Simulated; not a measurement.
**Al3Ni2: element swaps in one structure**

The structure type of Al3Ni2 is kept and its elements are changed: Ni → Pd. Wanted are volume, gap and formation energy of each.

Method: DFT r2SCAN, scalar-relativistic, plane waves, PAW.

1 further run of the same task is left out (set aside as unsound or not needed).

### Step 1. The starting structure

It takes space group P-3m1 (No. 164, trigonal). Conventional cell: a = 4.007 Å, b = 4.007 Å, c = 4.862 Å, α = 90.00°, β = 90.00°, γ = 120.00°. Around Al (site symmetry -3m) lie 6 Ni at 2.42 Å. Around Al (site symmetry 3m) lie 5 Ni at 2.42 to 2.52 Å and 3 Al at 2.73 Å. Ni (site symmetry 3m) is surrounded by 8 Al at 2.42 to 2.52 Å and 3 Ni at 2.72 Å.

Coordinates:

```
CELL_PARAMETERS angstrom
4.00672 0.00000 0.00000
-2.00336 3.46992 0.00000
0.00000 0.00000 4.86153
ATOMIC_POSITIONS crystal
Al 0.00000 0.00000 0.00000
Al 0.33333 0.66667 0.64844
Al 0.66667 0.33333 0.35156
Ni 0.33333 0.66667 0.14621
Ni 0.66667 0.33333 0.85379
```

It goes back to an entry of the Materials Project, which need not be the stable form.

It is the result of an earlier relaxation at this level (volume 13.52 Å³/atom; gap on the mesh: none (metal)).

### Step 2. The substitution Ni → Pd

Al3Pd2 starts from the relaxed positions of Al3Ni2, with all lengths scaled by 1.032, a guess from tabulated radii.

### Step 3. Quick check of gap, pressure and forces (Al3Pd2)

Input file input.yaml:

```yaml
crystal:
  lattice:
    - [4.136851256, 0.0, 0.0]
    - [-2.068425628, 3.5826182794, 0.0]
    - [0.0, 0.0, 5.0194192124]
  atoms:
    - { symbol: Al, position: [0.0, 0.0, 0.0] }
    - { symbol: Al, position: [0.3333333333, 0.6666666667, 0.6484376367] }
    - { symbol: Al, position: [0.6666666667, 0.3333333333, 0.3515623633] }
    - { symbol: Pd, position: [0.3333333333, 0.6666666667, 0.1462123368] }
    - { symbol: Pd, position: [0.6666666667, 0.3333333333, 0.8537876632] }
basis:
  ecutwfc: 500
kpoints:
  mp_grid: { grid: [6, 6, 4] }
hamiltonian:
  xc: r2scan
scf:
  occupations: { method: gaussian, width: 0.1 }
output:
  forces: true
  stress: true
  eigenvalues: true
```

Launch:

```bash
> dft run input.yaml --threads 1 --pin off --max-ram 2560MiB --backend cpu --events-out ev --progress --plain --runs-dir out
```

The log of the run (excerpt; [...] marks lines left out):

```text
[...]
SCF converged after 7 iterations
Free energy (F): -15596.546840 eV
[...]
E sigma→0 (E₀):  -15596.544435 eV
Entropy (-TS):   -0.004810 eV (-0.962 meV/atom)
Fermi energy:    13.735748 eV
[...]
--- Forces (eV/Å), atoms counted from 1 ---
  atom   1  Al     0.00000000     0.00000000     0.00000000
  atom   2  Al    -0.00000000     0.00000000    -0.53945315
  atom   3  Al     0.00000000    -0.00000000     0.53945315
  atom   4  Pd    -0.00000000    -0.00000000     1.06900040
  atom   5  Pd     0.00000000     0.00000000    -1.06900040
[...]
--- Stress (GPa, compression-positive) ---
       12.376723      -0.000000       0.000000
        0.000000      12.376723       0.000000
        0.000000       0.000000      11.083051
  P = ⅓ Tr σ = 11.9455 GPa (119.455 kbar)
--- Band table (eV; the first three rows and the last of 24) ---
  k-point 0: bands = ["-74.6094", "-74.5852", "-39.5498", "-39.5311", "-39.5311", "-39.4887", "-39.4413", "-39.4413", "2.4799", "6.3272", "7.2759", "7.2759", "7.4877", "7.9735", "7.9735", "9.4584", "9.4584", "10.2569", "10.2569", "11.2117", "11.4663", "14.9873", "14.9873", "17.4724", [...]
[...]
```

Wall time 16 s (1 thread of Intel Xeon at 2.50GHz (Skylake/Cascade Lake), shared host); peak memory 0.55 GiB.

The probe gives pressure 11.9 GPa, largest force 1.07 eV/Å, gap on this mesh none (metal). Stress or forces are large, so a loose relaxation on a coarse mesh comes first.

### Step 4. Rough relaxation on the coarse mesh (Al3Pd2)

Changes to input.yaml since step 3:

```diff
@@ -23 +23,6 @@
   eigenvalues: true
+relax:
+  adjacent_minimum: "off"
+  f_tol: 0.05
+  max_steps: 60
+  cell: { stress_tol: 0.5 }
```

Launch:

```bash
> dft run input.yaml --threads 1 --pin off --max-ram 2560MiB --backend cpu --events-out ev --progress --plain --runs-dir out
```

The log of the run:

```text
Warning: RAYON_NUM_THREADS=1 ignored (pool sized by the plan → 1); use --threads N
Engine: dft, x86_64-unknown-linux-gnu
Pseudopotentials: kind: paw
Pseudopotential: Al, paw, valence charge 3, recommended cutoff 500 eV (meta_gga), Al.paw
Pseudopotential: Pd, paw, valence charge 18, recommended cutoff 500 eV (meta_gga), Pd.paw
Functional definition: r2SCAN
  parameter k0 = 0.174
  parameter k1 = 0.065
  parameter a1 = 4.9479
  exchange = r2scan_x(k0 = k0, k1 = k1, a1 = a1)
  correlation = r2scan_c
Crystal: 5 atoms, lattice volume = 74.392 Å³
Basis set: ecut = 500 eV, 1873 PW (Γ), exchange–correlation on 128×128×160 points (64 copies of the dense FFT grid, shifted against one another)
Bands: 28, of which v1, the nominal top of the filled ones, is band 23 counted from 1 (22 counted from 0)
Symmetry: 12 space group operations
Space group: P-3m1 (ITA 164), of the structure as read, at distance tolerance 4.2e-5 Å
k-points: 24 of 144
Non-local potential: Al, projectors of the file, l = 0: 2, l = 1: 2, l = 2: 1
Non-local potential: Pd, projectors of the file, l = 0: 2, l = 1: 2, l = 2: 2, l = 3: 1
PAW form: soft (Blöchl's): semilocal exchange-correlation on the pseudo side does not see the compensation charge
PAW frozen core: Al, regenerated for the run's functional (the file was generated under x = pbe(κ = 0.804, μ = 0.2195149727645171), c = pbe(β = 0.06672455060314922))
PAW frozen core: Pd, regenerated for the run's functional (the file was generated under x = pbe(κ = 0.804, μ = 0.2195149727645171), c = pbe(β = 0.06672455060314922))
PAW one-centre angular grid: Al, 302 points (default); XC on 160 Gauss nodes
PAW one-centre angular grid: Pd, 590 points (default); XC on 160 Gauss nodes
Initial density: superposition of atomic densities (neutral atoms: chi_scale 0, normalization atom), corrected by the library's trained network
Initial wavefunctions: pseudopotential atomic-orbital guess
Functional: x = r2scan, c = r2scan; τ floored in thin density (d = 2e-4 eV/Å³)
SCF iter   1: F=—  HF=-15596.487543 eV  |F-HF|=—  |Δ(HF+E_count)|=         —  Δρ=9.96e-3  dr2=7.98e-2  dr2_τ=5.21e-2  ethr=1.77e-3  ⟨swp⟩=6.2  Hψ=3137  notcnv=0
preconditioner: auto → Resta (q_TF=auto, 2.509 Å⁻¹)  ε∞=8.1  [insulator: Δε(μ)=0.342 eV  Ē_g=8.704 eV  σ=0.100 eV  W_gap=0.84  n_scr=22 (ndim 8)  ℏωp=23.2 eV  f_vac=0.001  D(μ)=1.00/eV (n_scr^D=2)  ε∞_Penn≈8.1]
SCF iter   2: F=—  HF=-15596.550483 eV  |F-HF|=—  |Δ(HF+E_count)|=   6.29e-2  Δρ=5.46e-3  dr2=1.24e-2  dr2_τ=1.42e-3  ethr=1.77e-4  ⟨swp⟩=2.2  Hψ=1227  notcnv=0  defer=22
SCF iter   3: F=—  HF=-15596.547687 eV  |F-HF|=—  |Δ(HF+E_count)|=   2.80e-3  Δρ=2.20e-3  dr2=4.14e-3  dr2_τ=1.40e-4  ethr=2.76e-5  ⟨swp⟩=2.0  Hψ=1184  notcnv=0  defer=22
SCF iter   4: F=—  HF=-15596.546833 eV  |F-HF|=—  |Δ(HF+E_count)|=   8.55e-4  Δρ=4.42e-4  dr2=1.32e-4  dr2_τ=1.27e-5  ethr=9.20e-6  ⟨swp⟩=2.0  Hψ=975  notcnv=0  defer=22
SCF iter   5: F=—  HF=-15596.546832 eV  |F-HF|=—  |Δ(HF+E_count)|=   6.17e-7  Δρ=1.30e-4  dr2=1.56e-5  dr2_τ=4.57e-7  ethr=2.93e-7  ⟨swp⟩=2.1  Hψ=928  notcnv=0  defer=22
SCF iter   6: F=—  HF=-15596.546840 eV  |F-HF|=—  |Δ(HF+E_count)|=   7.55e-6  Δρ=3.07e-5  dr2=1.15e-6  dr2_τ=2.43e-8  ethr=3.47e-8  ⟨swp⟩=2.2  Hψ=1006  notcnv=0  defer=22
SCF iter   7: F=-15596.546840 eV  HF=-15596.546840 eV  |F-HF|=6.29e-9  |Δ(HF+E_count)|=   3.33e-7  Δρ=6.55e-6  dr2=4.65e-8  dr2_τ=1.27e-9  ethr=2.22e-10  ⟨swp⟩=7.3  Hψ=3302  notcnv=0
SCF 1 converged in 7 iterations: F = -15596.546840 eV  dr2 = 4.65e-8
relax step   1: F+E_penalty+E_count = -15596.54683989 eV  Δ(F+E_penalty+E_count) = +0.000e0 eV  max|allowed force component| = 1.069e0 eV/Å  Δτ_max = 0.0000 Å  P = +11.945 GPa  Ω = 74.392 Å³  (7 SCF iters, dr2 threshold 1.00e-7 eV, accepted)
Crystal: 5 atoms, lattice volume = 80.062 Å³
Basis set: ecut = 500 eV, 2017 PW (Γ), exchange–correlation on 128×128×160 points (64 copies of the dense FFT grid, shifted against one another)
Initial density: handed on by an earlier stage of this run
Initial wavefunctions: those handed on with the density
iter 1 solved again at ethr=5.61e-4 eV; its pass at ethr=3.10e-3 eV (dr2=2.52e-1 eV) is discarded
SCF iter   1: F=—  HF=-15596.205144 eV  |F-HF|=—  |Δ(HF+E_count)|=         —  Δρ=1.53e-2  dr2=2.57e-1  dr2_τ=7.75e-1  ethr=5.61e-4  ⟨swp⟩=1.0  Hψ=3498  notcnv=0
preconditioner: auto → Resta (q_TF=auto, 2.478 Å⁻¹)  ε∞=8.5  [insulator: Δε(μ)=0.366 eV  Ē_g=8.149 eV  σ=0.100 eV  W_gap=0.76  n_scr=22 (ndim 8)  ℏωp=22.3 eV  f_vac=0.005  D(μ)=0.94/eV (n_scr^D=2)  ε∞_Penn≈8.5]
SCF iter   2: F=—  HF=-15596.780650 eV  |F-HF|=—  |Δ(HF+E_count)|=   5.76e-1  Δρ=8.58e-3  dr2=3.76e-2  dr2_τ=9.87e-3  ethr=5.61e-4  ⟨swp⟩=2.0  Hψ=1295  notcnv=0
SCF iter   3: F=—  HF=-15596.774907 eV  |F-HF|=—  |Δ(HF+E_count)|=   5.74e-3  Δρ=4.14e-3  dr2=1.04e-2  dr2_τ=6.75e-4  ethr=8.36e-5  ⟨swp⟩=2.3  Hψ=1326  notcnv=0  defer=1
SCF iter   4: F=—  HF=-15596.775014 eV  |F-HF|=—  |Δ(HF+E_count)|=   1.07e-4  Δρ=9.76e-4  dr2=9.72e-4  dr2_τ=4.76e-5  ethr=2.31e-5  ⟨swp⟩=2.1  Hψ=1017  notcnv=0  defer=1
SCF iter   5: F=—  HF=-15596.774737 eV  |F-HF|=—  |Δ(HF+E_count)|=   2.76e-4  Δρ=1.87e-4  dr2=6.53e-5  dr2_τ=1.61e-6  ethr=2.16e-6  ⟨swp⟩=2.0  Hψ=960  notcnv=0  defer=1
SCF iter   6: F=—  HF=-15596.774734 eV  |F-HF|=—  |Δ(HF+E_count)|=   3.75e-6  Δρ=5.06e-5  dr2=4.35e-6  dr2_τ=3.38e-8  ethr=1.45e-7  ⟨swp⟩=2.0  Hψ=953  notcnv=0  defer=1
SCF iter   7: F=-15596.774734 eV  HF=-15596.774734 eV  |F-HF|=3.99e-8  |Δ(HF+E_count)|=   3.78e-8  Δρ=1.42e-5  dr2=3.26e-7  dr2_τ=4.73e-9  ethr=1.11e-9  ⟨swp⟩=9.0  Hψ=3326  notcnv=0
SCF 2 converged in 7 iterations: F = -15596.774734 eV  dr2 = 3.26e-7
relax step   2: F+E_penalty+E_count = -15596.77473361 eV  Δ(F+E_penalty+E_count) = -2.279e-1 eV  max|allowed force component| = 2.074e-1 eV/Å  Δτ_max = 0.0461 Å  P = -0.666 GPa  Ω = 80.062 Å³  energy of the carried Pulay correction = -3.660e-3 eV  (7 SCF iters, dr2 threshold 5.00e-7 eV, accepted)
Crystal: 5 atoms, lattice volume = 79.752 Å³
iter 1 solved again at ethr=3.33e-6 eV; its pass at ethr=3.10e-3 eV (dr2=1.50e-3 eV) is discarded
SCF iter   1: F=—  HF=-15596.778513 eV  |F-HF|=—  |Δ(HF+E_count)|=         —  Δρ=1.01e-3  dr2=1.63e-3  dr2_τ=9.28e-4  ethr=3.33e-6  ⟨swp⟩=2.9  Hψ=3445  notcnv=0
preconditioner: auto → Resta (q_TF=auto, 2.480 Å⁻¹)  ε∞=8.6  [insulator: Δε(μ)=0.319 eV  Ē_g=8.103 eV  σ=0.100 eV  W_gap=0.77  n_scr=22 (ndim 8)  ℏωp=22.4 eV  f_vac=0.003  D(μ)=0.97/eV (n_scr^D=2)  ε∞_Penn≈8.6]
SCF iter   2: F=—  HF=-15596.779369 eV  |F-HF|=—  |Δ(HF+E_count)|=   8.57e-4  Δρ=5.06e-4  dr2=1.95e-4  dr2_τ=3.56e-5  ethr=3.33e-6  ⟨swp⟩=2.1  Hψ=990  notcnv=0
SCF iter   3: F=—  HF=-15596.779346 eV  |F-HF|=—  |Δ(HF+E_count)|=   2.30e-5  Δρ=2.04e-4  dr2=5.62e-5  dr2_τ=3.13e-6  ethr=4.34e-7  ⟨swp⟩=2.8  Hψ=1162  notcnv=0
SCF iter   4: F=—  HF=-15596.779344 eV  |F-HF|=—  |Δ(HF+E_count)|=   2.25e-6  Δρ=4.68e-5  dr2=1.10e-6  dr2_τ=6.01e-8  ethr=1.25e-7  ⟨swp⟩=2.0  Hψ=974  notcnv=0
SCF iter   5: F=-15596.779344 eV  HF=-15596.779344 eV  |F-HF|=9.56e-9  |Δ(HF+E_count)|=   2.95e-7  Δρ=1.28e-5  dr2=7.91e-8  dr2_τ=4.67e-9  ethr=1.11e-9  ⟨swp⟩=6.0  Hψ=2958  notcnv=0
SCF 3 converged in 5 iterations: F = -15596.779344 eV  dr2 = 7.91e-8
relax step   3: F+E_penalty+E_count = -15596.77934445 eV  Δ(F+E_penalty+E_count) = -4.611e-3 eV  max|allowed force component| = 9.198e-2 eV/Å  Δτ_max = 0.0107 Å  P = -0.219 GPa  Ω = 79.752 Å³  energy of the carried Pulay correction = -3.467e-3 eV  (5 SCF iters, dr2 threshold 5.00e-7 eV, accepted)
Crystal: 5 atoms, lattice volume = 79.523 Å³
iter 1 solved again at ethr=1.97e-6 eV; its pass at ethr=3.10e-3 eV (dr2=8.85e-4 eV) is discarded
SCF iter   1: F=—  HF=-15596.768800 eV  |F-HF|=—  |Δ(HF+E_count)|=         —  Δρ=1.03e-3  dr2=9.44e-4  dr2_τ=1.94e-2  ethr=1.97e-6  ⟨swp⟩=2.3  Hψ=3282  notcnv=0
preconditioner: auto → Resta (q_TF=auto, 2.481 Å⁻¹)  ε∞=8.6  [insulator: Δε(μ)=0.316 eV  Ē_g=8.121 eV  σ=0.100 eV  W_gap=0.78  n_scr=22 (ndim 8)  ℏωp=22.4 eV  f_vac=0.003  D(μ)=1.00/eV (n_scr^D=2)  ε∞_Penn≈8.6]
SCF iter   2: F=—  HF=-15596.780407 eV  |F-HF|=—  |Δ(HF+E_count)|=   1.16e-2  Δρ=7.68e-4  dr2=2.44e-4  dr2_τ=2.36e-5  ethr=1.97e-6  ⟨swp⟩=2.0  Hψ=1209  notcnv=0
SCF iter   3: F=—  HF=-15596.780387 eV  |F-HF|=—  |Δ(HF+E_count)|=   1.98e-5  Δρ=3.96e-4  dr2=7.65e-5  dr2_τ=6.61e-6  ethr=5.42e-7  ⟨swp⟩=2.0  Hψ=961  notcnv=0
SCF iter   4: F=—  HF=-15596.780389 eV  |F-HF|=—  |Δ(HF+E_count)|=   1.47e-6  Δρ=8.42e-5  dr2=4.58e-6  dr2_τ=6.32e-7  ethr=1.70e-7  ⟨swp⟩=2.5  Hψ=1003  notcnv=0
SCF iter   5: F=—  HF=-15596.780388 eV  |F-HF|=—  |Δ(HF+E_count)|=   6.76e-7  Δρ=2.62e-5  dr2=6.45e-7  dr2_τ=1.34e-8  ethr=1.02e-8  ⟨swp⟩=2.7  Hψ=1255  notcnv=0
SCF iter   6: F=-15596.780388 eV  HF=-15596.780388 eV  |F-HF|=6.73e-9  |Δ(HF+E_count)|=   9.05e-8  Δρ=5.81e-6  dr2=3.19e-8  dr2_τ=1.07e-9  ethr=1.11e-9  ⟨swp⟩=5.0  Hψ=2685  notcnv=0
SCF 4 converged in 6 iterations: F = -15596.780388 eV  dr2 = 3.19e-8
relax step   4: F+E_penalty+E_count = -15596.78038816 eV  Δ(F+E_penalty+E_count) = -1.044e-3 eV  max|allowed force component| = 4.211e-2 eV/Å  Δτ_max = 0.0087 Å  P = +0.120 GPa  Ω = 79.523 Å³  energy of the carried Pulay correction = -3.323e-3 eV  (6 SCF iters, dr2 threshold 5.00e-7 eV, accepted)
Initial wavefunctions: pseudopotential atomic-orbital guess (no wavefunctions were taken with the density)
iter 1 solved again at ethr=5.23e-8 eV; its pass at ethr=3.10e-3 eV (dr2=2.35e-5 eV) is discarded
SCF iter   1: F=—  HF=-15596.784165 eV  |F-HF|=—  |Δ(HF+E_count)|=         —  Δρ=2.36e-4  dr2=6.14e-6  dr2_τ=3.93e-5  ethr=5.23e-8  ⟨swp⟩=3.8  Hψ=4953  notcnv=0
preconditioner: auto → Resta (q_TF=auto, 2.481 Å⁻¹)  ε∞=8.6  [insulator: Δε(μ)=0.315 eV  Ē_g=8.125 eV  σ=0.100 eV  W_gap=0.78  n_scr=22 (ndim 8)  ℏωp=22.4 eV  f_vac=0.003  D(μ)=1.00/eV (n_scr^D=2)  ε∞_Penn≈8.6]
SCF iter   2: F=—  HF=-15596.784174 eV  |F-HF|=—  |Δ(HF+E_count)|=   9.09e-6  Δρ=1.24e-4  dr2=2.63e-6  dr2_τ=1.62e-6  ethr=1.36e-8  ⟨swp⟩=3.0  Hψ=1287  notcnv=0
SCF iter   3: F=—  HF=-15596.784180 eV  |F-HF|=—  |Δ(HF+E_count)|=   6.11e-6  Δρ=4.29e-5  dr2=1.29e-6  dr2_τ=2.39e-7  ethr=5.85e-9  ⟨swp⟩=2.0  Hψ=1015  notcnv=0
SCF iter   4: F=—  HF=-15596.784180 eV  |F-HF|=—  |Δ(HF+E_count)|=   8.12e-8  Δρ=6.47e-6  dr2=2.25e-8  dr2_τ=3.95e-9  ethr=2.87e-9  ⟨swp⟩=2.8  Hψ=1239  notcnv=0
SCF iter   5: F=-15596.784180 eV  HF=-15596.784180 eV  |F-HF|=1.71e-9  |Δ(HF+E_count)|=   1.50e-8  Δρ=1.79e-6  dr2=3.09e-9  dr2_τ=5.83e-10  ethr=1.11e-11  ⟨swp⟩=6.2  Hψ=2762  notcnv=0
SCF 5 converged in 5 iterations: F = -15596.784180 eV  dr2 = 3.09e-9
relax step   5: F+E_penalty+E_count = -15596.78418005 eV  Δ(F+E_penalty+E_count) = -3.792e-3 eV  max|allowed force component| = 4.136e-2 eV/Å  Δτ_max = 0.0000 Å  P = +0.145 GPa  Ω = 79.523 Å³  stress off target by 2.45e-1 GPa  SCF on the basis re-selected at this cell (its energy is not comparable with the rows above)  (5 SCF iters)
basis re-selected at this cell: Δ(F+E_penalty+E_count) = -3.792e-3 eV, ΔP = +0.025 GPa vs the last step (what re-selecting the basis moved, of the pressure what is left beyond the Pulay correction that the steps carried, after the strain that the cell walked since its last selection, with what the two solves' SCF thresholds leave and, on support functions, any second-order correction that the steps lacked; it is no measure of the basis error at this ecutwfc). This SCF's stress stands 2.45e-1 GPa from its target on what of the cell is left free (relax.cell.stress_tol is 5.00e-1 GPa) and its largest allowed force component is 4.14e-2 eV/Å (relax.f_tol is 5.00e-2 eV/Å): within both
SCF converged after 5 iterations
Free energy (F): -15596.784180 eV
Harris-Foulkes:  -15596.784180 eV  (|F-HF|=1.71e-9)
Internal energy: -15596.779160 eV  (E = F + TS)
E sigma→0 (E₀):  -15596.781670 eV
Entropy (-TS):   -0.005020 eV (-1.004 meV/atom)
Fermi energy:    12.609359 eV
--- Per-component energies (eV) ---
  E_band       = -555.917244
  E_kinetic    = 1103.354466
  E_local      = -6007.041130  (includes V_loc(G=0)·N_el)
  E_nonlocal   = 457.713870
  E_hartree    = 2559.986293
  E_xc         = -434.630193
  E_vxc        = -566.796300  (∫ρ·V_xc dr)
  E_paw        = -8961.472821  (= ΣΔE_a)
  E_vpaw       = -703.041577  (= ΣTr[D̂ρ^β])
  E_aug_tail   = 0.000215  (compensation charges beyond the density's cutoff)
  E_vtau       = 39.925350  (kinetic-family band-sum trace: ∫τ·v_τ [+ j·A + Jᵃ·Aᵃ] dr)
  E_ewald      = -4313.605362
  E_core_change = -1.084497  (= ΣΔE_core)
  E_smearing   = -0.005020  (= −TS)
  E_closure    = -0.000000  (closes the sum)
  Σ components = -15596.784180   (vs F -15596.784180, Δ=0.00e0)
--- Forces (eV/Å), atoms counted from 1 ---
  atom   1  Al     0.00000000     0.00000000     0.00000000
  atom   2  Al     0.00000000     0.00000000    -0.02183706
  atom   3  Al     0.00000000    -0.00000000     0.02183706
  atom   4  Pd     0.00000000    -0.00000000    -0.04135916
  atom   5  Pd     0.00000000     0.00000000     0.04135916
  max |Σ_I F_I| component: 0.00e0 eV/Å
--- Stress (GPa, compression-positive) ---
        0.094708       0.000000      -0.000000
        0.000000       0.094708       0.000000
       -0.000000       0.000000       0.245016
  P = ⅓ Tr σ = 0.1448 GPa (1.448 kbar)
--- Band table (eV; the first three rows and the last of 24) ---
  k-point 0: bands = ["-75.4876", "-75.4745", "-40.4196", "-40.3822", "-40.3822", "-40.3753", "-40.3292", "-40.3292", "1.8515", "5.6506", "6.7120", "6.7230", "6.7230", "7.3843", "7.3843", "8.4427", "8.4427", "9.3059", "9.3059", "10.2834", "10.3355", "13.7976", "13.7976", "16.0594", "16.0594", "16.1452", "17.1290", "18.6507"]
  k-point 1: bands = ["-75.4876", "-75.4745", "-40.4193", "-40.3821", "-40.3821", "-40.3760", "-40.3293", "-40.3293", "2.2264", "4.9726", "6.6257", "6.6412", "6.6412", "7.3326", "7.3326", "8.6240", "8.6240", "8.9435", "9.2978", "9.2978", "13.1458", "14.2042", "14.2042", "15.8111", "16.1024", "16.1024", "17.0259", "17.6872"]
  k-point 2: bands = ["-75.4876", "-75.4745", "-40.4190", "-40.3820", "-40.3820", "-40.3767", "-40.3293", "-40.3293", "2.9764", "3.8622", "6.5726", "6.5726", "6.6563", "7.2730", "7.2730", "8.6786", "8.8927", "8.8927", "9.1924", "9.1924", "14.9958", "14.9958", "15.4363", "15.8076", "15.8076", "16.1733", "16.4563", "17.0879"]
  k-point 23: bands = ["-75.4810", "-75.4810", "-40.4163", "-40.4163", "-40.3925", "-40.3382", "-40.3382", "-40.3213", "5.5579", "6.1655", "6.1655", "6.5071", "6.5071", "7.0621", "7.8155", "7.8155", "7.8161", "8.6541", "9.2462", "9.2462", "9.8393", "10.0930", "10.0930", "12.1813", "17.7595", "19.0128", "19.0128", "20.2441"]
--- Relaxed structure (4 steps of the walk, 4 accepted, 1 SCFs on fresh bases) ---
  F+E_penalty+E_count = -15596.78418005 eV   max|allowed force component| = 4.136e-2 eV/Å   (the final SCF, on the basis selected at the relaxed cell)
  cell:  # Å, volume = 79.5225 Å³
    - [4.234788570624539, -4.041362494349836e-33, -1.4839377908940804e-33]
    - [-2.1173942853122694, 3.667434481816842, -1.5663918226468288e-32]
    - [4.941867650358515e-33, -2.1759541282198734e-32, 5.120307288511281]
  atoms:
    - { symbol: Al, position: [-2.328714586847029e-34, 6.809297202905068e-35, 5.616039484206507e-19] }
    - { symbol: Al, position: [0.3333333333333333, 0.6666666666666666, 0.6468081595533052] }
    - { symbol: Al, position: [0.6666666666666666, 0.3333333333333333, 0.3531918404466947] }
    - { symbol: Pd, position: [0.3333333333333333, 0.6666666666666666, 0.15727076098218204] }
    - { symbol: Pd, position: [0.6666666666666666, 0.3333333333333333, 0.8427292390178178] }
```

Run time: 76 s. Hardware: 1 thread of Intel Xeon at 2.50GHz (Skylake/Cascade Lake), shared host; peak memory 0.58 GiB.

Relaxation path:

```csv
step,energy from step 1 (eV/cell),largest force component (eV/Å),pressure (GPa),volume (Å³)
1,0.0000,1.0690,11.95,74.39
2,-0.2279,0.2074,-0.67,80.06
3,-0.2325,0.0920,-0.22,79.75
4,-0.2335,0.0421,0.12,79.52
5,-0.2373,0.0414,0.14,79.52
```

Step 1 is the start. Step 5 repeats the geometry before it on a plane-wave basis chosen anew for that cell, so its energy need not be comparable with the rows above.

|  | before | after | change |
| --- | --- | --- | --- |
| a (Å) | 4.137 | 4.235 | +2.4 % |
| b (Å) | 4.137 | 4.235 | +2.4 % |
| c (Å) | 5.019 | 5.120 | +2.0 % |
| volume (Å³/atom) | 14.88 | 15.90 | +6.9 % |
| shortest distance (Å) | 2.499 | 2.507 | +0.3 % |
| space group (0.01 Å) | P-3m1 | P-3m1 | same |

Forces and stress were held to the start's 12 operations: a distortion of lower symmetry was not tested.

(Part 1 of 2 ends here.)
